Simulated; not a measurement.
# Molecular dynamics of K2ZrO3

input.yaml

```yaml
crystal:
  lattice:
    - [5.943127, 0.0, 0.0]
    - [0.0, 10.557673, 0.0]
    - [0.0, 0.0, 7.030839]
  atoms:
    - { symbol: K, position: [0.2342988, 0.0857181, 0.613775] }
    - { symbol: K, position: [0.2342988, 0.4142819, 0.613775] }
    - { symbol: K, position: [0.7657013, 0.9142819, 0.386225] }
    - { symbol: K, position: [0.2657012, 0.5857181, 0.113775] }
    - { symbol: K, position: [0.2657012, 0.9142819, 0.113775] }
    - { symbol: K, position: [0.7657013, 0.5857181, 0.386225] }
    - { symbol: K, position: [0.7342988, 0.4142819, 0.886225] }
    - { symbol: K, position: [0.7342988, 0.0857181, 0.886225] }
    - { symbol: Zr, position: [0.2786049, 0.25, 0.1584989] }
    - { symbol: Zr, position: [0.7786049, 0.25, 0.3415011] }
    - { symbol: Zr, position: [0.2213951, 0.75, 0.6584989] }
    - { symbol: Zr, position: [0.7213951, 0.75, 0.8415011] }
    - { symbol: O, position: [0.9837515, 0.6213215, 0.7703008] }
    - { symbol: O, position: [0.4837515, 0.8786785, 0.7296992] }
    - { symbol: O, position: [0.5162485, 0.3786785, 0.2703008] }
    - { symbol: O, position: [0.0162485, 0.1213215, 0.2296992] }
    - { symbol: O, position: [0.0162485, 0.3786785, 0.2296992] }
    - { symbol: O, position: [0.5162485, 0.1213215, 0.2703008] }
    - { symbol: O, position: [0.4837515, 0.6213215, 0.7296992] }
    - { symbol: O, position: [0.9837515, 0.8786785, 0.7703008] }
    - { symbol: O, position: [0.1570798, 0.75, 0.3896957] }
    - { symbol: O, position: [0.8429202, 0.25, 0.6103043] }
    - { symbol: O, position: [0.3429202, 0.25, 0.8896957] }
    - { symbol: O, position: [0.6570798, 0.75, 0.1103043] }
basis:
  ecutwfc: 420.0
kpoints:
  mp_grid: { grid: [2, 1, 1] }
hamiltonian:
  xc: pbe
scf:
  occupations: { method: fermi_dirac, width: 0.05 }
  lower_state_search: "off"
md:
  timestep: 1.5
  n_steps: 90
  ensemble: nvt_nose_hoover
  temperature: 1200.0
  initial_velocities: maxwell_boltzmann
  seed: 559029
  nose_hoover: { tau: 200.0, chain_length: 1 }
```

Run as:

```bash
$ dft run input.yaml --threads 1 --pin off --max-ram 3072MiB --backend cpu --events-out ev --progress --plain --runs-dir out
```

It starts from an unrelaxed structure (largest force component 0.40 eV/Å).

Output, in part (step lines):

```
md step     0: t =     0.00 fs  T =  1200.0 K  F+E_penalty+E_count = -35876.54344166 eV  E_kin = 3.567576 eV  conserved = -35872.97586569 eV  (9 SCF iters)
md step     1: t =     1.50 fs  T =  1187.5 K  F+E_penalty+E_count = -35876.50597519 eV  E_kin = 3.530486 eV  conserved = -35872.97549018 eV  (9 SCF iters)
md step     2: t =     3.00 fs  T =  1154.3 K  F+E_penalty+E_count = -35876.40662773 eV  E_kin = 3.431753 eV  conserved = -35872.97488029 eV  (9 SCF iters)
md step     3: t =     4.50 fs  T =  1103.5 K  F+E_penalty+E_count = -35876.25475010 eV  E_kin = 3.280717 eV  conserved = -35872.97405953 eV  (9 SCF iters)
md step     4: t =     6.00 fs  T =  1039.5 K  F+E_penalty+E_count = -35876.06327579 eV  E_kin = 3.090290 eV  conserved = -35872.97306032 eV  (9 SCF iters)
md step     5: t =     7.50 fs  T =   967.5 K  F+E_penalty+E_count = -35875.84807600 eV  E_kin = 2.876289 eV  conserved = -35872.97195202 eV  (5 SCF iters)
md step     6: t =     9.00 fs  T =   893.5 K  F+E_penalty+E_count = -35875.62675964 eV  E_kin = 2.656216 eV  conserved = -35872.97085203 eV  (4 SCF iters)
md step     7: t =    10.50 fs  T =   823.2 K  F+E_penalty+E_count = -35875.41677394 eV  E_kin = 2.447380 eV  conserved = -35872.96990833 eV  (4 SCF iters)
[... lines left out ...]
md step    90: t =   135.00 fs  T =   635.2 K  F+E_penalty+E_count = -35874.48893122 eV  E_kin = 1.888458 eV  conserved = -35872.96997203 eV  (9 SCF iters)
```

The steps, from the saved trajectory:

```tsv
time (fs)	T (K)	potential energy less start (eV)	conserved less start (meV/atom)
0.0	1200	0.000	0.00
4.5	1104	0.289	0.08
9.0	893	0.917	0.21
13.5	712	1.457	0.29
18.0	645	1.660	0.25
22.5	654	1.633	0.18
27.0	662	1.612	0.13
31.5	618	1.745	0.14
36.0	538	1.990	0.20
40.5	484	2.156	0.24
45.0	497	2.123	0.20
49.5	542	1.993	0.14
54.0	560	1.948	0.13
58.5	532	2.041	0.17
63.0	498	2.153	0.20
67.5	480	2.216	0.19
72.0	466	2.266	0.19
76.5	457	2.305	0.20
81.0	464	2.296	0.20
85.5	487	2.241	0.19
90.0	515	2.171	0.19
94.5	546	2.094	0.18
99.0	567	2.050	0.15
103.5	559	2.094	0.19
108.0	562	2.104	0.25
112.5	630	1.923	0.22
117.0	728	1.656	0.14
121.5	775	1.546	0.12
126.0	741	1.679	0.16
130.5	672	1.916	0.23
135.0	635	2.055	0.25
```

All steps were run. The conserved energy stayed within 0.29 meV per atom of its start (net change 0.25 meV per atom), so the integration is sound. The mean temperature of the second half is 52 % below the set value. A run of 0.14 ps of so small a system gives no equilibrium averages. Limits of this set-up: coarse k mesh.

Mean squared displacements from the first frame to the last, about the centre of mass: K 0.04 Å², Zr 0.07 Å², O 0.14 Å².

Last frame:

```xyz
24
Lattice="5.9431 0.0000 0.0000 0.0000 10.5577 0.0000 0.0000 0.0000 7.0308" Properties=species:S:1:pos:R:3
K 1.437 0.896 4.245
K 1.557 4.498 4.030
K 4.366 9.692 2.599
K 1.438 6.100 0.583
K 1.510 9.524 0.888
K 4.558 6.128 2.856
K 4.490 4.445 6.110
K 4.439 0.825 6.294
Zr 1.711 2.505 0.909
Zr 4.715 2.523 2.222
Zr 1.243 8.081 4.884
Zr 4.179 7.977 6.184
O 5.579 6.736 5.487
O 2.601 9.430 5.642
O 3.149 3.803 1.797
O 0.221 1.310 1.280
O 0.234 3.984 1.492
O 3.122 1.205 1.608
O 2.781 6.663 5.102
O 5.949 9.336 5.887
O 1.072 8.393 3.068
O 5.038 2.582 4.186
O 1.893 2.733 6.100
O 4.185 7.646 1.013
```

The run took 7.8 min on 1 thread of Arm Neoverse V1 (shared host), peak memory 0.74 GiB.
